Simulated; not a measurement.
# Al: a line through a two-coordinate scan, part 2 of 2

How does the energy of Al (P6_3/mmc, No. 194; 4 atoms in the cell) vary with c/a of the conventional cell, at volume per atom = 17.116 Å³?

DFT PBE+D3(BJ), scalar-relativistic, plane waves, PAW. Earlier steps stand in the parts before.

### 8 A look at that input

The run converged and reported no error. It gives a pressure of -31 GPa, far from the sound run.

Look at the input: kpoints.mp_grid.grid is [1, 1, 1]. The zone is sampled at a single point, which suits only large cells or molecules.

To undo it: set kpoints.mp_grid.grid to [18, 18, 6].

```csv
run,ending,energy change,pressure (GPa),gap (eV),force (eV/Å),cycles,time
step 6,converged,0,-5.6,0.00,0.00,6,4.6 s
altered,converged,-4.56 eV/atom,-30.5,0.01,0.00,6,0.25 s
```

Changing the k-point mesh moves the energy by -4.56 eV/atom, and the pressure goes from -5.6 to -30.5 GPa. Sampling errors of the energy have no fixed sign. Cost: 0.25 s against 4.6 s.

### 9 Grid point (17.116 Å³, 3.350)

input.yaml

```yaml
crystal:
  lattice:
    - [2.8683574067, 0.0, 0.0]
    - [-1.4341787034, 2.4840703813, 0.0]
    - [0.0, 0.0, 9.6087104766]
  atoms:
    - { symbol: Al, position: [0.0, 0.0, 0.0] }
    - { symbol: Al, position: [0.3333333333, 0.6666666667, 0.25] }
    - { symbol: Al, position: [0.0, 0.0, 0.5] }
    - { symbol: Al, position: [0.6666666667, 0.3333333333, 0.75] }
basis:
  ecutwfc: 420
kpoints:
  mp_grid: { grid: [18, 18, 6] }
hamiltonian:
  xc: pbe
  pseudopotentials: { kind: paw, paw: { folder: soft_1 } }
  dispersion: d3bj
scf:
  occupations: { method: gaussian, width: 0.15 }
output:
  forces: true
  stress: true
  eigenvalues: true
  write_density: true
  write_potential: true
  elf: true
  volumetric_format: npy
```

The run is started by

```
> dft run input.yaml --threads 2 --pin off --max-ram 4096MiB --backend cpu --events-out ev --progress --plain --runs-dir out
```

The log of the run (excerpt; [...] marks lines left out):

```text
Warning: RAYON_NUM_THREADS=2 ignored (pool sized by the plan → 2); use --threads N
[...]
Pseudopotentials: kind: paw
Pseudopotential: Al, paw, valence charge 3, recommended cutoff 420 eV (normal), <dir>
Functional definition: PBE
[...]
Crystal: 4 atoms, lattice volume = 68.464 Å³
Basis set: ecut = 420 eV, 1341 PW (Γ), exchange–correlation on 40×40×144 points (8 copies of the dense FFT grid, shifted against one another)
Bands: 10, of which v1, the nominal top of the filled ones, is band 6 counted from 1 (5 counted from 0)
Symmetry: 24 space group operations
Space group: P63/mmc (ITA 194), of the structure as read, at distance tolerance 4.1e-5 Å
k-points: 148 of 1944
[...]
SCF iter   1: F=—  HF=-2151.371749 eV  |F-HF|=—  |Δ(HF+E_count)|=         —  Δρ=2.15e-2  dr2=3.50e-1  ethr=3.10e-3  ⟨swp⟩=6.6  Hψ=26221  notcnv=0  defer=4
[...]
SCF iter   6: F=-2151.245710 eV  HF=-2151.245710 eV  |F-HF|=2.58e-9  |Δ(HF+E_count)|=   5.78e-7  Δρ=4.48e-6  dr2=8.54e-9  ethr=8.33e-10  ⟨swp⟩=9.5  Hψ=12826  notcnv=0
[...]
SCF converged after 6 iterations
Free energy (F): -2151.245710 eV
[...]
E sigma→0 (E₀):  -2151.235827 eV
Entropy (-TS):   -0.019765 eV (-4.941 meV/atom)
Fermi energy:    7.554277 eV
[...]
--- Forces (eV/Å), atoms counted from 1 ---
  atom   1  Al    -0.00000000    -0.00000000     0.00000000
  atom   2  Al    -0.00000000     0.00000000     0.00000000
  atom   3  Al     0.00000000     0.00000000     0.00000000
  atom   4  Al     0.00000000     0.00000000     0.00000000
[...]
--- Stress (GPa, compression-positive) ---
       -4.967886      -0.000000       0.000000
       -0.000000      -4.967886       0.000000
        0.000000       0.000000      -6.561998
  P = ⅓ Tr σ = -5.4993 GPa (-54.993 kbar)
--- Band table (eV; the first three rows and the last of 148) ---
  k-point 0: bands = ["-3.3171", "-1.7270", "-1.7215", "2.9218", "2.9946", "10.4587", "10.4674", "18.3001", "18.3001", "18.4820", "18.4820", "19.2073", "19.4187", "19.4187"]
[...]
```

Wall time 6.4 s (2 threads of Arm Neoverse V1, shared host); peak memory 0.41 GiB.

Density in a lattice plane of the grid's cell (edges 2.87 and 9.61 Å, at 0.000 of the third edge), which holds Al.

Ten even steps from ' ' (0.05 e/Å³) to '@' (0.21 e/Å³):
```
--++%%%%##%%%%++
@@@@%%##**##%%@@
################
##%%@@@@%%@@@@%%
%%%%@@@@%%@@@@%%
##%%@@@@%%@@@@%%
################
@@@@%%##**##%%@@
--++%%%%##%%%%++
  ..##@@@@@@##..
--++%%%%##%%%%++
@@@@%%##**##%%@@
################
##%%@@@@%%@@@@%%
%%%%@@@@%%@@@@%%
##%%@@@@%%@@@@%%
################
@@@@%%##**##%%@@
--++%%%%##%%%%++
  ..##@@@@@@##..
```
Columns run along the first of these edges and rows up along the second, over one cell in 8 and 20 even steps from the bottom left corner. Atoms in the plane (fractional): Al at (0.00, 0.00), Al at (0.00, 0.50).

ELF in the same plane.

Ten even steps from ' ' (0.06) to '@' (1.00):
```
  ..==++++++==..
++++++======++++
================
==++++++++++++++
++++**++==++**++
==++++++++++++++
================
++++++======++++
  ..==++++++==..
##  --**++**--  
  ..==++++++==..
++++++======++++
================
==++++++++++++++
++++**++==++**++
==++++++++++++++
================
++++++======++++
  ..==++++++==..
@@  --**++**--  
```
Columns run along the first of these edges and rows up along the second, over one cell in 8 and 20 even steps from the bottom left corner. Atoms in the plane (fractional): Al at (0.00, 0.00), Al at (0.00, 0.50).

Both are smooth fields of the valence electrons: close to the nuclei they are not physical.

Maxima of ELF outside the ion cores: 0.65 beside Al, off the lines to its neighbours, 1.1 Å from Al.

That is 24.7 meV/atom from the zero.

### 10 Grid point (17.116 Å³, 3.418)

Changes to input.yaml since step 9:

```diff
@@ -2,5 +2,5 @@
   lattice:
-    - [2.8683574067, 0.0, 0.0]
-    - [-1.4341787034, 2.4840703813, 0.0]
-    - [0.0, 0.0, 9.6087104766]
+    - [2.8492353942, 0.0, 0.0]
+    - [-1.4246176971, 2.4675102327, 0.0]
+    - [0.0, 0.0, 9.7381167304]
   atoms:
@@ -24,5 +24 @@
   eigenvalues: true
-  write_density: true
-  write_potential: true
-  elf: true
-  volumetric_format: npy
```

The run is started by

```
> dft run input.yaml --threads 2 --pin off --max-ram 4096MiB --backend cpu --events-out ev --progress --plain --runs-dir out
```

The log of the run (excerpt; [...] marks lines left out):

```text
[...]
SCF converged after 7 iterations
Free energy (F): -2151.234448 eV
[...]
E sigma→0 (E₀):  -2151.223911 eV
Entropy (-TS):   -0.021075 eV (-5.269 meV/atom)
Fermi energy:    7.545400 eV
[...]
--- Forces (eV/Å), atoms counted from 1 ---
  atom   1  Al    -0.00000000     0.00000000     0.00000000
  atom   2  Al    -0.00000000    -0.00000000    -0.00000000
  atom   3  Al    -0.00000000    -0.00000000     0.00000000
  atom   4  Al     0.00000000     0.00000000     0.00000000
[...]
--- Stress (GPa, compression-positive) ---
       -4.638840      -0.000000       0.000000
       -0.000000      -4.638840      -0.000000
        0.000000      -0.000000      -6.755244
  P = ⅓ Tr σ = -5.3443 GPa (-53.443 kbar)
--- Band table (eV; the first three rows and the last of 148) ---
  k-point 0: bands = ["-3.3183", "-1.7708", "-1.7652", "2.6841", "2.9029", "10.1101", "10.1172", "18.6101", "18.6101", "18.7582"]
[...]
```

Run time: 3.5 s. Hardware: 2 threads of Arm Neoverse V1, shared host; peak memory 0.37 GiB.

Energy on the map's scale: 27.5 meV/atom.

### 11 Point (17.116 Å³, 3.487)

Changes to input.yaml since step 10:

```diff
@@ -2,5 +2,5 @@
   lattice:
-    - [2.8492353942, 0.0, 0.0]
-    - [-1.4246176971, 2.4675102327, 0.0]
-    - [0.0, 0.0, 9.7381167304]
+    - [2.8302885536, 0.0, 0.0]
+    - [-1.4151442768, 2.4511017874, 0.0]
+    - [0.0, 0.0, 9.8689331575]
   atoms:
```

The run is started by

```
> dft run input.yaml --threads 2 --pin off --max-ram 4096MiB --backend cpu --events-out ev --progress --plain --runs-dir out
```

The log of the run (excerpt; [...] marks lines left out):

```text
[...]
SCF converged after 6 iterations
Free energy (F): -2151.220707 eV
[...]
E sigma→0 (E₀):  -2151.211385 eV
Entropy (-TS):   -0.018645 eV (-4.661 meV/atom)
Fermi energy:    7.539172 eV
[...]
--- Forces (eV/Å), atoms counted from 1 ---
  atom   1  Al     0.00000000     0.00000000     0.00000000
  atom   2  Al     0.00000000     0.00000000     0.00000000
  atom   3  Al     0.00000000     0.00000000     0.00000000
  atom   4  Al     0.00000000    -0.00000000     0.00000000
[...]
--- Stress (GPa, compression-positive) ---
       -4.150899       0.000000       0.000000
        0.000000      -4.150899       0.000000
        0.000000       0.000000      -7.076451
  P = ⅓ Tr σ = -5.1261 GPa (-51.261 kbar)
--- Band table (eV; the first three rows and the last of 148) ---
  k-point 0: bands = ["-3.3202", "-1.8151", "-1.8085", "2.4498", "2.8166", "9.7709", "9.7769", "18.4534", "18.9185", "18.9185"]
[...]
```

Wall time 3.5 s (2 threads of Arm Neoverse V1, shared host); peak memory 0.37 GiB.

On the map this point reads 31.0 meV/atom.

### 12 Grid point (17.116 Å³, 3.558)

Changes to input.yaml since step 11:

```diff
@@ -2,5 +2,5 @@
   lattice:
-    - [2.8302885536, 0.0, 0.0]
-    - [-1.4151442768, 2.4511017874, 0.0]
-    - [0.0, 0.0, 9.8689331575]
+    - [2.811440583, 0.0, 0.0]
+    - [-1.4057202915, 2.4347789661, 0.0]
+    - [0.0, 0.0, 10.0016998741]
   atoms:
```

The run is started by

```
> dft run input.yaml --threads 2 --pin off --max-ram 4096MiB --backend cpu --events-out ev --progress --plain --runs-dir out
```

The log of the run (excerpt; [...] marks lines left out):

```text
[...]
SCF converged after 6 iterations
Free energy (F): -2151.200163 eV
[...]
E sigma→0 (E₀):  -2151.190885 eV
Entropy (-TS):   -0.018557 eV (-4.639 meV/atom)
Fermi energy:    7.528777 eV
[...]
--- Forces (eV/Å), atoms counted from 1 ---
  atom   1  Al     0.00000000    -0.00000000     0.00000000
  atom   2  Al     0.00000000    -0.00000000     0.00000000
  atom   3  Al     0.00000000    -0.00000000     0.00000000
  atom   4  Al     0.00000000    -0.00000000    -0.00000000
[...]
--- Stress (GPa, compression-positive) ---
       -3.395923       0.000000       0.000000
       -0.000000      -3.395923       0.000000
        0.000000       0.000000      -7.740305
  P = ⅓ Tr σ = -4.8441 GPa (-48.441 kbar)
--- Band table (eV; the first three rows and the last of 148) ---
  k-point 0: bands = ["-3.3231", "-1.8593", "-1.8526", "2.2178", "2.7352", "9.4398", "9.4449", "18.0544", "18.8271", "19.2257"]
[...]
```

Wall time 3.3 s (2 threads of Arm Neoverse V1, shared host); peak memory 0.37 GiB.

On the map this point reads 36.1 meV/atom.

### 13 The line in numbers

What follows sums up all 2 parts.

```
c/a of the conventional cell  step  energy (meV/atom)  slope (meV/atom per unit)  pressure (GPa)
                       3.030     3               36.5                        −94           −4.97
                       3.092     4               31.7                        −66           −5.23
                       3.154     –               28.0                        −52           −5.43
                       3.218     5               25.1                        −37           −5.55
                       3.283     6               23.7                         −5           −5.57
                       3.350     9               24.7                         34           −5.50
                       3.418    10               27.5                         44           −5.34
                       3.487    11               31.0                         60           −5.13
                       3.558    12               36.1                         87           −4.84
```

Energies count from the relaxed crystal. Rows without a step come from runs not printed here or follow by symmetry. Slopes come from the forces (and the stress, where the cell changes), not from differences of energies.

```csv
run,outcome
"step 7, run with mp_grid.grid [1, 1, 1] (against step 6)","converged, 6 SCF cycles; not a sound result"
```

In words: Of the points computed the energy is lowest at 3.283, 23.7 meV/atom from the zero. Energies and slopes round the minimum, fitted together, put the minimum at 3.2917, with a curvature of about 590 meV/atom per (unit)². The highest point computed, at 3.030, lies 12.8 meV/atom above the lowest. This is one cut through a surface in two coordinates; the map's lowest point lies off it.
